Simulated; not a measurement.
# Cs2WBr6: a trial structure relaxed

Where does Cs2WBr6 go from the start given, structure reported for this formula (Fm-3m, No. 225)?

Program: an electronic-structure code. Level of theory: DFT r2SCAN, scalar-relativistic, plane waves, PAW. These are calculated values, not measurements.

1 further run of the same task is left out (set aside as unsound or not needed).

### 1 The system as given

It takes space group Fm-3m (No. 225, cubic). The conventional cell has a = 10.733 Å, b = 10.733 Å, c = 10.733 Å, α = 90.00°, β = 90.00°, γ = 90.00°. Cs (site symmetry -43m) has 12 Br at 3.80 Å in its first shell of neighbours. W (site symmetry m-3m) is surrounded by 6 Br at 2.54 Å. Br (site symmetry 4mm) is surrounded by 1 W at 2.54 Å and 4 Cs at 3.80 Å.

Structure file:

```cif
data_structure
_symmetry_space_group_name_H-M 'P 1'
_symmetry_Int_Tables_number 1
_cell_length_a 7.5894
_cell_length_b 7.5894
_cell_length_c 7.5894
_cell_angle_alpha 60.000
_cell_angle_beta 60.000
_cell_angle_gamma 60.000
_cell_volume 309.10
loop_
_atom_site_label
_atom_site_type_symbol
_atom_site_fract_x
_atom_site_fract_y
_atom_site_fract_z
_atom_site_occupancy
Cs1 Cs 0.25000 0.25000 0.25000 1
Cs2 Cs 0.75000 0.75000 0.75000 1
W1 W 0.00000 0.00000 0.00000 1
Br1 Br 0.76322 0.23678 0.23678 1
Br2 Br 0.23678 0.76322 0.23678 1
Br3 Br 0.23678 0.76322 0.76322 1
Br4 Br 0.76322 0.23678 0.76322 1
Br5 Br 0.23678 0.23678 0.76322 1
Br6 Br 0.76322 0.76322 0.23678 1
```

### 2 Probe: one point at the start

The input, input.yaml:

```yaml
crystal:
  lattice:
    - [0.0, 5.3665, 5.3665]
    - [5.3665, 0.0, 5.3665]
    - [5.3665, 5.3665, 0.0]
  atoms:
    - { symbol: Cs, position: [0.25, 0.25, 0.25] }
    - { symbol: Cs, position: [0.75, 0.75, 0.75] }
    - { symbol: W, position: [0.0, 0.0, 0.0] }
    - { symbol: Br, position: [0.76322, 0.23678, 0.23678] }
    - { symbol: Br, position: [0.23678, 0.76322, 0.23678] }
    - { symbol: Br, position: [0.23678, 0.76322, 0.76322] }
    - { symbol: Br, position: [0.76322, 0.23678, 0.76322] }
    - { symbol: Br, position: [0.23678, 0.23678, 0.76322] }
    - { symbol: Br, position: [0.76322, 0.76322, 0.23678] }
basis:
  ecutwfc: 500
kpoints:
  mp_grid: { grid: [4, 4, 4] }
hamiltonian:
  xc: r2scan
scf:
  occupations: { method: gaussian, width: 0.1 }
  lower_state_search: "off"
output:
  forces: true
  stress: true
  eigenvalues: true
```

Command:

```console
dft run input.yaml --threads 1 --pin off --max-ram 2560MiB --backend cpu --events-out ev --progress --plain --runs-dir out
```

What it wrote, cut to the lines that bear on the results:

```text
Warning: RAYON_NUM_THREADS=1 ignored (pool sized by the plan → 1); use --threads N
[...]
Pseudopotentials: kind: paw
Pseudopotential: Cs, paw, valence charge 9, recommended cutoff 500 eV (meta_gga), Cs.paw
Pseudopotential: W, paw, valence charge 14, recommended cutoff 500 eV (meta_gga), W.paw
Pseudopotential: Br, paw, valence charge 7, recommended cutoff 500 eV (meta_gga), Br.paw
Functional definition: r2SCAN
[...]
Crystal: 9 atoms, lattice volume = 309.103 Å³
Basis set: ecut = 500 eV, 7799 PW (Γ), exchange–correlation on 240×240×240 points (64 copies of the dense FFT grid, shifted against one another)
Bands: 46, of which v1, the nominal top of the filled ones, is band 37 counted from 1 (36 counted from 0)
Symmetry: 48 space group operations
Space group: Fm-3m (ITA 225), of the structure as read, at distance tolerance 6.8e-5 Å
k-points: 8 of 64
[...]
SCF iter   1: F=-38537.353230 eV  HF=-38537.334261 eV  |F-HF|=1.90e-2  |Δ(HF+E_count)|=         —  Δρ=3.08e-3  dr2=7.05e-2  dr2_τ=4.86e-2  ethr=1.77e-3  ⟨swp⟩=10.8  Hψ=1871  notcnv=0  defer=3
[...]
SCF iter   8: F=-38537.399465 eV  HF=-38537.399465 eV  |F-HF|=1.24e-8  |Δ(HF+E_count)|=   4.12e-7  Δρ=2.33e-6  dr2=1.75e-8  dr2_τ=1.02e-9  ethr=1.35e-10  ⟨swp⟩=14.4  Hψ=2070  notcnv=0
[...]
SCF converged after 8 iterations
Free energy (F): -38537.399465 eV
[...]
E sigma→0 (E₀):  -38537.362038 eV
Entropy (-TS):   -0.074856 eV (-8.317 meV/atom)
Fermi energy:    5.113393 eV
[...]
--- Forces (eV/Å), atoms counted from 1 ---
  atom   1  Cs     0.00000000     0.00000000     0.00000000
  atom   2  Cs     0.00000000     0.00000000     0.00000000
  atom   3  W      0.00000000     0.00000000     0.00000000
  atom   4  Br    -0.07834379    -0.00000000     0.00000000
  atom   5  Br     0.00000000    -0.07834379    -0.00000000
  atom   6  Br     0.07834379     0.00000000    -0.00000000
  atom   7  Br    -0.00000000     0.07834379    -0.00000000
  atom   8  Br     0.00000000    -0.00000000    -0.07834379
[...]
--- Stress (GPa, compression-positive) ---
       -0.059013      -0.000000      -0.000000
       -0.000000      -0.059013      -0.000000
       -0.000000       0.000000      -0.059013
  P = ⅓ Tr σ = -0.0590 GPa (-0.590 kbar)
--- Band table (eV; the first three rows and the last of 8) ---
[...]
```

Wall time 22 s (1 thread of Arm Neoverse V2, shared host); peak memory 1.5 GiB.

Read-out: pressure -0.1 GPa, largest force 0.08 eV/Å, gap on this mesh none (metal). By this gap the next run takes a mesh of 6×6×6.

### 3 Relaxing cell and atoms

input.yaml: that of step 2 with these lines changed.

```diff
@@ -8,3 +8,3 @@
     - { symbol: Cs, position: [0.75, 0.75, 0.75] }
-    - { symbol: W, position: [0.0, 0.0, 0.0] }
+    - { symbol: W, position: [0.0, 0.0, 0.0], spin: 1.48 }
     - { symbol: Br, position: [0.76322, 0.23678, 0.23678] }
@@ -18,3 +18,3 @@
 kpoints:
-  mp_grid: { grid: [4, 4, 4] }
+  mp_grid: { grid: [6, 6, 6] }
 hamiltonian:
@@ -23,3 +23,2 @@
   occupations: { method: gaussian, width: 0.1 }
-  lower_state_search: "off"
 output:
@@ -28 +27,9 @@
   eigenvalues: true
+  populations: true
+magnetization:
+  spin_polarized: true
+relax:
+  adjacent_minimum: "off"
+  f_tol: 0.01
+  max_steps: 80
+  cell: { stress_tol: 0.05 }
```

Command:

```console
dft run input.yaml --threads 1 --pin off --max-ram 2560MiB --backend cpu --events-out ev --progress --plain --runs-dir out
```

What it wrote:

```text
Warning: RAYON_NUM_THREADS=1 ignored (pool sized by the plan → 1); use --threads N
Engine: dft, aarch64-unknown-linux-gnu
[... 5 set-up lines as earlier in the session ...]
  parameter k0 = 0.174
  parameter k1 = 0.065
  parameter a1 = 4.9479
  exchange = r2scan_x(k0 = k0, k1 = k1, a1 = a1)
  correlation = r2scan_c
Crystal: 9 atoms, lattice volume = 309.103 Å³
Basis set: ecut = 500 eV, 7799 PW (Γ), exchange–correlation on 240×240×240 points (64 copies of the dense FFT grid, shifted against one another)
Bands: 47, of which v1, the nominal top of the filled ones, is band 37 counted from 1 (36 counted from 0)
[... 2 set-up lines as earlier in the session ...]
Magnetic group: BNS 225.116 (UNI 1618), of the structure as read, at distance tolerance 6.8e-5 Å
k-points: 16 of 216
Non-local potential: Cs, projectors of the file, l = 0: 3, l = 1: 2, l = 2: 2, l = 3: 2
Non-local potential: W, projectors of the file, l = 0: 3, l = 1: 2, l = 2: 2, l = 3: 1
Non-local potential: Br, projectors of the file, l = 0: 2, l = 1: 2, l = 2: 2
PAW form: soft (Blöchl's): semilocal exchange-correlation on the pseudo side does not see the compensation charge
PAW frozen core: Cs, regenerated for the run's functional (the file was generated under x = pbe(κ = 0.804, μ = 0.2195149727645171), c = pbe(β = 0.06672455060314922))
PAW frozen core: W, regenerated for the run's functional (the file was generated under x = pbe(κ = 0.804, μ = 0.2195149727645171), c = pbe(β = 0.06672455060314922))
PAW frozen core: Br, regenerated for the run's functional (the file was generated under x = pbe(κ = 0.804, μ = 0.2195149727645171), c = pbe(β = 0.06672455060314922))
PAW one-centre angular grid: Cs, 302 points (default); XC on 160 Gauss nodes
PAW one-centre angular grid: W, 590 points (default); XC on 160 Gauss nodes
PAW one-centre angular grid: Br, 302 points (default); XC on 160 Gauss nodes
Initial density: superposition of atomic densities (chi_scale 0.1, normalization cell, long waves kept (reshape's long-wave potential 0.00 eV rms))
Starting moments: Σ|m| = 1.48 μB on 1 of 9 sites
Initial wavefunctions: pseudopotential atomic-orbital guess
Functional: x = r2scan, c = r2scan; τ floored in thin density (d = 2e-4 eV/Å³)
SCF iter   1: F=—  HF=-38540.010125 eV  |F-HF|=—  |Δ(HF+E_count)|=         —  Δρ=1.48e-2 (↑1.29e-2 ↓1.48e-2)  dr2=5.63e0  dr2_τ=1.86e-2  dr2_m=1.02e-1  M=2.000 μB ∫|m|=2.094 μB  β_m=0.85  ethr=3.10e-3  ⟨swp⟩=11.9  Hψ=7964  notcnv=0  defer=4
Mixer restart at iter 1: flushing history
preconditioner: auto → Kerker (q_TF=auto, 2.150 Å⁻¹)  [metal: Δε(μ)=0.029 eV  Ē_g=10.709 eV  σ=0.100 eV  W_gap=0.16  n_scr=58 (ndim 8)  ℏωp=16.6 eV  f_vac=0.005  D(μ)=6.40/eV (n_scr^D=26)]
spin=Collinear: Kerker preconditioning applied to the charge; magnetization (m = ρ↑ − ρ↓) channel mixes plain (no charge-response kernel on spin).
SCF iter   2: F=—  HF=-38539.715917 eV  |F-HF|=—  |Δ(HF+E_count)|=   2.94e-1  Δρ=1.04e-2 (↑9.72e-3 ↓1.04e-2)  dr2=3.88e0  dr2_τ=6.57e-3  dr2_m=1.16e-2  M=2.000 μB ∫|m|=2.125 μB  β_m=0.80  ethr=3.10e-3  ⟨swp⟩=2.4  Hψ=2033  notcnv=0  defer=103  κ⁻¹=1.0e0(r=1)
SCF iter   3: F=—  HF=-38538.264160 eV  |F-HF|=—  |Δ(HF+E_count)|=    1.45e0  Δρ=5.12e-3 (↑5.12e-3 ↓5.07e-3)  dr2=8.02e-1  dr2_τ=2.15e-3  dr2_m=2.90e-2  M=2.000 μB ∫|m|=2.252 μB  β_m=1.00  ethr=3.10e-3  ⟨swp⟩=4.0  Hψ=3142  notcnv=0  defer=103  κ⁻¹=2.0e-2(r=2)
SCF iter   4: F=—  HF=-38538.172646 eV  |F-HF|=—  |Δ(HF+E_count)|=   9.15e-2  Δρ=3.55e-3 (↑3.55e-3 ↓3.49e-3)  dr2=4.21e-1  dr2_τ=1.71e-3  dr2_m=8.18e-4  M=2.000 μB ∫|m|=2.255 μB  β_m=1.00  ethr=1.08e-3  ⟨swp⟩=4.3  Hψ=2985  notcnv=0  defer=119  κ⁻¹=9.4e-3(r=3)
SCF iter   5: F=—  HF=-38538.133049 eV  |F-HF|=—  |Δ(HF+E_count)|=   3.96e-2  Δρ=2.33e-3 (↑2.25e-3 ↓2.33e-3)  dr2=1.62e-1  dr2_τ=7.00e-4  dr2_m=2.29e-3  M=2.000 μB ∫|m|=2.285 μB  β_m=1.00  ethr=5.69e-4  ⟨swp⟩=2.9  Hψ=2737  notcnv=0  defer=119  κ⁻¹=6.3e-3(r=4)
SCF iter   6: F=—  HF=-38538.092496 eV  |F-HF|=—  |Δ(HF+E_count)|=         —  Δρ=1.45e-3 (↑1.45e-3 ↓1.34e-3)  dr2=4.15e-2  dr2_τ=3.16e-4  dr2_m=2.70e-4  M=2.000 μB ∫|m|=2.294 μB  β_m=1.00  ethr=2.19e-4  ⟨swp⟩=2.7  Hψ=2963  notcnv=0  defer=118
Mixer restart at iter 6: flushing history
SCF iter   7: F=—  HF=-38538.106169 eV  |F-HF|=—  |Δ(HF+E_count)|=   1.37e-2  Δρ=1.08e-3 (↑1.08e-3 ↓1.06e-3)  dr2=3.00e-2  dr2_τ=1.75e-4  dr2_m=2.67e-5  M=2.000 μB ∫|m|=2.279 μB  β_m=1.00  ethr=5.61e-5  ⟨swp⟩=1.0  Hψ=1504  notcnv=0  defer=118  κ⁻¹=1.0e0(r=1)
SCF iter   8: F=—  HF=-38538.124255 eV  |F-HF|=—  |Δ(HF+E_count)|=   1.81e-2  Δρ=5.56e-4 (↑4.73e-4 ↓5.56e-4)  dr2=7.79e-3  dr2_τ=4.93e-5  dr2_m=1.45e-4  M=2.000 μB ∫|m|=2.253 μB  β_m=1.00  ethr=4.05e-5  ⟨swp⟩=2.0  Hψ=2810  notcnv=0  defer=118  κ⁻¹=4.7e-3(r=2)
SCF iter   9: F=—  HF=-38538.123395 eV  |F-HF|=—  |Δ(HF+E_count)|=   8.60e-4  Δρ=3.83e-4 (↑3.14e-4 ↓3.83e-4)  dr2=3.43e-3  dr2_τ=2.24e-5  dr2_m=4.26e-5  M=2.000 μB ∫|m|=2.275 μB  β_m=1.00  ethr=1.05e-5  ⟨swp⟩=2.0  Hψ=2360  notcnv=0  defer=118  κ⁻¹=1.2e-3(r=3)
SCF iter  10: F=—  HF=-38538.123915 eV  |F-HF|=—  |Δ(HF+E_count)|=   5.20e-4  Δρ=2.40e-4 (↑2.40e-4 ↓2.22e-4)  dr2=1.43e-3  dr2_τ=1.06e-5  dr2_m=3.69e-6  M=2.000 μB ∫|m|=2.272 μB  β_m=1.00  ethr=4.63e-6  ⟨swp⟩=1.5  Hψ=2072  notcnv=0  defer=118  κ⁻¹=7.1e-4(r=4)
SCF iter  11: F=—  HF=-38538.124630 eV  |F-HF|=—  |Δ(HF+E_count)|=   7.14e-4  Δρ=1.82e-4 (↑1.82e-4 ↓1.35e-4)  dr2=7.08e-4  dr2_τ=3.43e-6  dr2_m=6.00e-6  M=2.000 μB ∫|m|=2.266 μB  β_m=1.00  ethr=1.93e-6  ⟨swp⟩=1.5  Hψ=1821  notcnv=0  defer=118  κ⁻¹=6.9e-4(r=5)
SCF iter  12: F=—  HF=-38538.124731 eV  |F-HF|=—  |Δ(HF+E_count)|=   1.01e-4  Δρ=7.75e-5 (↑7.14e-5 ↓7.75e-5)  dr2=2.64e-5  dr2_τ=1.50e-6  dr2_m=1.07e-5  M=2.000 μB ∫|m|=2.262 μB  β_m=1.00  ethr=9.57e-7  ⟨swp⟩=2.0  Hψ=2109  notcnv=0  defer=118  κ⁻¹=3.3e-4(r=6)
SCF iter  13: F=—  HF=-38538.124779 eV  |F-HF|=—  |Δ(HF+E_count)|=   4.81e-5  Δρ=3.43e-5 (↑3.22e-5 ↓3.43e-5)  dr2=1.51e-5  dr2_τ=3.04e-7  dr2_m=1.17e-7  M=2.000 μB ∫|m|=2.269 μB  β_m=1.00  ethr=3.56e-8  ⟨swp⟩=2.3  Hψ=2705  notcnv=0  defer=118  κ⁻¹=7.0e-5(r=7)
SCF iter  14: F=—  HF=-38538.124799 eV  |F-HF|=—  |Δ(HF+E_count)|=   2.02e-5  Δρ=2.16e-5 (↑2.16e-5 ↓1.97e-5)  dr2=6.56e-6  dr2_τ=8.09e-8  dr2_m=8.51e-8  M=2.000 μB ∫|m|=2.270 μB  β_m=1.00  ethr=2.04e-8  ⟨swp⟩=2.5  Hψ=2330  notcnv=0  defer=118  κ⁻¹=3.3e-5(r=8)
SCF iter  15: F=—  HF=-38538.124807 eV  |F-HF|=—  |Δ(HF+E_count)|=   7.86e-6  Δρ=7.28e-6 (↑7.06e-6 ↓7.28e-6)  dr2=6.33e-7  dr2_τ=1.72e-8  dr2_m=2.00e-8  M=2.000 μB ∫|m|=2.269 μB  β_m=1.00  ethr=8.86e-9  ⟨swp⟩=2.0  Hψ=2552  notcnv=0  defer=118  κ⁻¹=1.2e-5(r=8)
SCF iter  16: F=—  HF=-38538.124807 eV  |F-HF|=—  |Δ(HF+E_count)|=   5.76e-7  Δρ=4.19e-6 (↑4.19e-6 ↓3.70e-6)  dr2=1.77e-7  dr2_τ=7.60e-9  dr2_m=6.87e-9  M=2.000 μB ∫|m|=2.269 μB  β_m=1.00  ethr=8.55e-10  ⟨swp⟩=2.3  Hψ=2663  notcnv=0  defer=118  κ⁻¹=2.0e-5(r=8)
SCF iter  17: F=—  HF=-38538.124807 eV  |F-HF|=—  |Δ(HF+E_count)|=   4.10e-9  Δρ=1.55e-6 (↑1.53e-6 ↓1.55e-6)  dr2=4.37e-8  dr2_τ=4.11e-10  dr2_m=7.33e-10  M=2.000 μB ∫|m|=2.269 μB  β_m=1.00  ethr=2.39e-10  ⟨swp⟩=2.0  Hψ=2691  notcnv=0  defer=118  κ⁻¹=9.8e-6(r=8)
SCF iter  18: F=-38538.124807 eV  HF=-38538.124807 eV  |F-HF|=4.15e-9  |Δ(HF+E_count)|=   1.22e-8  Δρ=1.24e-6 (↑1.24e-6 ↓1.13e-6)  dr2=2.36e-8  dr2_τ=3.62e-10  dr2_m=2.79e-10  M=2.000 μB ∫|m|=2.269 μB  ethr=5.90e-11  ⟨swp⟩=13.9  Hψ=7585  notcnv=0
SCF 1 converged in 18 iterations: F = -38538.124807 eV  dr2 = 2.36e-8
relax step   1: F+E_penalty+E_count = -38538.12480661 eV  Δ(F+E_penalty+E_count) = +0.000e0 eV  max|allowed force component| = 6.430e-2 eV/Å  Δτ_max = 0.0000 Å  P = +0.475 GPa  Ω = 309.103 Å³  (18 SCF iters, dr2 threshold 1.00e-7 eV, accepted)
[... 21 lines left out ...]
relax step   2: F+E_penalty+E_count = -38538.13105681 eV  Δ(F+E_penalty+E_count) = -6.250e-3 eV  max|allowed force component| = 4.303e-2 eV/Å  Δτ_max = 0.0024 Å  P = +0.030 GPa  Ω = 313.571 Å³  energy of the carried Pulay correction = -5.591e-4 eV  (12 SCF iters, dr2 threshold 5.64e-7 eV, accepted)
[... 18 lines left out ...]
relax step   3: F+E_penalty+E_count = -38538.13236921 eV  Δ(F+E_penalty+E_count) = -1.312e-3 eV  max|allowed force component| = 1.050e-2 eV/Å  Δτ_max = 0.0130 Å  P = +0.015 GPa  Ω = 317.161 Å³  energy of the carried Pulay correction = -1.003e-3 eV  (12 SCF iters, dr2 threshold 1.16e-7 eV, accepted)
[... 15 lines left out ...]
relax step   4: F+E_penalty+E_count = -38538.13243398 eV  Δ(F+E_penalty+E_count) = -6.476e-5 eV  max|allowed force component| = 3.426e-5 eV/Å  Δτ_max = 0.0014 Å  P = -0.000 GPa  Ω = 316.913 Å³  energy of the carried Pulay correction = -9.720e-4 eV  (10 SCF iters, dr2 threshold 6.89e-9 eV, accepted)
[... 16 lines left out ...]
relax step   5: F+E_penalty+E_count = -38538.13341283 eV  Δ(F+E_penalty+E_count) = -9.789e-4 eV  max|allowed force component| = 1.284e-6 eV/Å  Δτ_max = 0.0000 Å  P = +0.001 GPa  Ω = 316.913 Å³  stress off target by 8.68e-4 GPa  SCF on the basis re-selected at this cell (its energy is not comparable with the rows above)  (12 SCF iters)
basis re-selected at this cell: Δ(F+E_penalty+E_count) = -9.789e-4 eV, ΔP = +0.001 GPa vs the last step (what re-selecting the basis moved, of the pressure what is left beyond the Pulay correction that the steps carried, after the strain that the cell walked since its last selection, with what the two solves' SCF thresholds leave and, on support functions, any second-order correction that the steps lacked; it is no measure of the basis error at this ecutwfc). This SCF's stress stands 8.68e-4 GPa from its target on what of the cell is left free (relax.cell.stress_tol is 5.00e-2 GPa) and its largest allowed force component is 1.28e-6 eV/Å (relax.f_tol is 1.00e-2 eV/Å): within both
SCF converged after 12 iterations
Stability not checked: this state was not tested for a lower state beside it, because the mixer in use, unlike msr1, does not test its closes by its own steps (another_mixer; see scf.mixing.algorithm and scf.lower_state_search)
Magnetization: 2.0000 μB (38.0000 up, 36.0000 down)
Absolute magnetization: 2.2702 μB (∫|ρ↑−ρ↓|, with the PAW one-centre terms)
Spin contamination: 0.0405 ħ² per cell (⟨S²⟩ above its minimum at these occupations)
Per-site moments (μB) at R_I (Å): [(0.004319306222276746, 1.5797117976370418), (0.004319306222276728, 1.5797117976370416), (1.3568408339818205, 1.0512897142100628), (0.004215816876115005, 1.0512897142100637), (0.00421581687611503, 1.0512897142100637), (0.004215816876115013, 1.0512897142100637), (0.004215816876115016, 1.0512897142100637), (0.004215816876114916, 1.0512897142100635), (0.004215816876114914, 1.0512897142100628)]
Free energy (F): -38538.133413 eV
Harris-Foulkes:  -38538.133413 eV  (|F-HF|=7.28e-12)
Internal energy: -38538.094733 eV  (E = F + TS)
E sigma→0 (E₀):  -38538.114073 eV
Entropy (-TS):   -0.038680 eV (-4.298 meV/atom)
Fermi energy:    4.177954 eV
--- Per-component energies (eV) ---
  E_band       = -564.006362
  E_kinetic    = 1538.202781
  E_local      = -3891.579197  (includes V_loc(G=0)·N_el)
  E_nonlocal   = 480.949493
  E_hartree    = 1353.120696
  E_xc         = -2078.420620
  E_vxc        = -1221.809994  (∫ρ·V_xc dr)
  E_paw        = -32401.544292  (= ΣΔE_a)
  E_vpaw       = -237.367244  (= ΣTr[D̂ρ^β])
  E_aug_tail   = -0.000043  (compensation charges beyond the density's cutoff)
  E_vtau       = 61.356524  (kinetic-family band-sum trace: ∫τ·v_τ [+ j·A + Jᵃ·Aᵃ] dr)
  E_ewald      = -3537.386198
  E_core_change = -1.437353  (= ΣΔE_core)
  E_smearing   = -0.038680  (= −TS)
  E_closure    = 0.000000  (closes the sum)
  Σ components = -38538.133413   (vs F -38538.133413, Δ=0.00e0)
--- Forces (eV/Å), atoms counted from 1 ---
  atom   1  Cs     0.00000000     0.00000000     0.00000000
  atom   2  Cs    -0.00000000    -0.00000000    -0.00000000
  atom   3  W      0.00000000     0.00000000     0.00000000
  atom   4  Br    -0.00000128     0.00000000    -0.00000000
  atom   5  Br     0.00000000    -0.00000128     0.00000000
  atom   6  Br     0.00000128    -0.00000000     0.00000000
  atom   7  Br    -0.00000000     0.00000128    -0.00000000
  atom   8  Br     0.00000000     0.00000000    -0.00000128
  atom   9  Br    -0.00000000    -0.00000000     0.00000128
  max |Σ_I F_I| component: 6.94e-18 eV/Å
--- Stress (GPa, compression-positive) ---
        0.000868      -0.000000      -0.000000
        0.000000       0.000868       0.000000
       -0.000000       0.000000       0.000868
  P = ⅓ Tr σ = 0.0009 GPa (0.009 kbar)
--- Band table (eV; the first three rows and the last of 32) ---
  k-point 0 ↑: bands = ["-72.9046", "-36.6495", "-36.6495", "-36.6495", "-17.3465", "-17.3328", "-11.5883", "-10.9531", "-10.9531", "-10.9531", "-10.9205", "-10.9205", "-3.9925", "-3.9925", "-3.9925", "-3.8689", "-3.8689", "-3.8689", "-1.6232", "-0.0841", "-0.0841", "0.0490", "0.0490", "0.0490", "0.3258", "0.3258", "0.3258", "1.8128", "1.8128", "1.8128", "2.3642", "2.3642", "2.3642", "2.6218", "2.6218", "2.6218", "3.9597", "3.9597", "3.9597", "7.7537", "7.7537", "8.2643", "8.7539", "8.7539", "8.8814", "9.5969", "9.5969"]
[... 3 lines left out ...]
--- Relaxed structure (4 steps of the walk, 4 accepted, 1 SCFs on fresh bases) ---
  F+E_penalty+E_count = -38538.13341283 eV   max|allowed force component| = 1.284e-6 eV/Å   (the final SCF, on the basis selected at the relaxed cell)
  cell:  # Å, volume = 316.9128 Å³
    - [3.566760423026915e-34, 5.41132066339511, 5.41132066339511]
    - [5.41132066339511, 1.9744566627470413e-34, 5.41132066339511]
    - [5.41132066339511, 5.41132066339511, 3.503068272615719e-34]
  atoms:
    - { symbol: Cs, position: [0.25, 0.25, 0.25] }
    - { symbol: Cs, position: [0.7500000000000001, 0.7500000000000001, 0.7500000000000001] }
    - { symbol: W, position: [2.693753650698476e-20, 3.591671534264644e-20, -1.7958357671323183e-20] }
    - { symbol: Br, position: [0.7645139436480255, 0.2354860563519745, 0.2354860563519745] }
    - { symbol: Br, position: [0.2354860563519745, 0.7645139436480255, 0.2354860563519745] }
    - { symbol: Br, position: [0.2354860563519744, 0.7645139436480256, 0.7645139436480255] }
    - { symbol: Br, position: [0.7645139436480256, 0.2354860563519744, 0.7645139436480255] }
    - { symbol: Br, position: [0.23548605635197448, 0.23548605635197448, 0.7645139436480255] }
    - { symbol: Br, position: [0.7645139436480256, 0.7645139436480256, 0.2354860563519744] }
--- Löwdin populations: 9 sites ---
  site symbol       q [e]    m [muB]
     0     Cs      8.2931     0.0151
     1     Cs      8.2931     0.0151
     2      W     13.1445     1.8802
     3     Br      7.3284     0.0087
     4     Br      7.3284     0.0087
     5     Br      7.3284     0.0087
     6     Br      7.3284     0.0087
     7     Br      7.3284     0.0087
     8     Br      7.3284     0.0087
  spilling = 0.004044 (of n_electrons = 74.000000)
```

It took 6.9 min on 1 thread of Arm Neoverse V2, shared host; peak memory 1.8 GiB.

Relaxation path:

| step | E - E(step 1) (eV/cell) | largest force component (eV/Å) | pressure (GPa) | volume (Å³) |
| --- | --- | --- | --- | --- |
| 1 | 0.0000 | 0.0643 | 0.47 | 309.10 |
| 2 | -0.0062 | 0.0430 | 0.03 | 313.57 |
| 3 | -0.0076 | 0.0105 | 0.01 | 317.16 |
| 4 | -0.0076 | 0.0000 | 0.00 | 316.91 |
| 5 | -0.0086 | 0.0000 | 0.00 | 316.91 |

Step 1 is the start. Step 5 repeats the geometry before it on a plane-wave basis chosen anew for that cell, so its energy need not be comparable with the rows above.

Lengths and angles in the start's conventional setting:

|  | before | after | change |
| --- | --- | --- | --- |
| a (Å) | 10.733 | 10.823 | +0.8 % |
| b (Å) | 10.733 | 10.823 | +0.8 % |
| c (Å) | 10.733 | 10.823 | +0.8 % |
| volume (Å³/atom) | 34.34 | 35.21 | +2.5 % |
| shortest distance (Å) | 2.541 | 2.549 | +0.3 % |
| space group (0.01 Å) | Fm-3m | Fm-3m | same |

The run keeps the 48 symmetry operations of the start, so it could not have lowered the symmetry.

Site by site:

| atom | moment in the atom's sphere (μB) | Löwdin electrons |
| --- | --- | --- |
| Cs1 | 0.00 | 8.29 |
| Cs2 | 0.00 | 8.29 |
| W3 | 1.36 | 13.14 |
| Br4 | 0.00 | 7.33 |
| Br5 | 0.00 | 7.33 |
| Br6 | 0.00 | 7.33 |
| Br7 | 0.00 | 7.33 |
| Br8 | 0.00 | 7.33 |
| Br9 | 0.00 | 7.33 |

The Löwdin counts miss 0.30 of the 74 electrons, which the atomic orbitals do not span, so they are no charges.

(Part 1 of 2 ends here.)
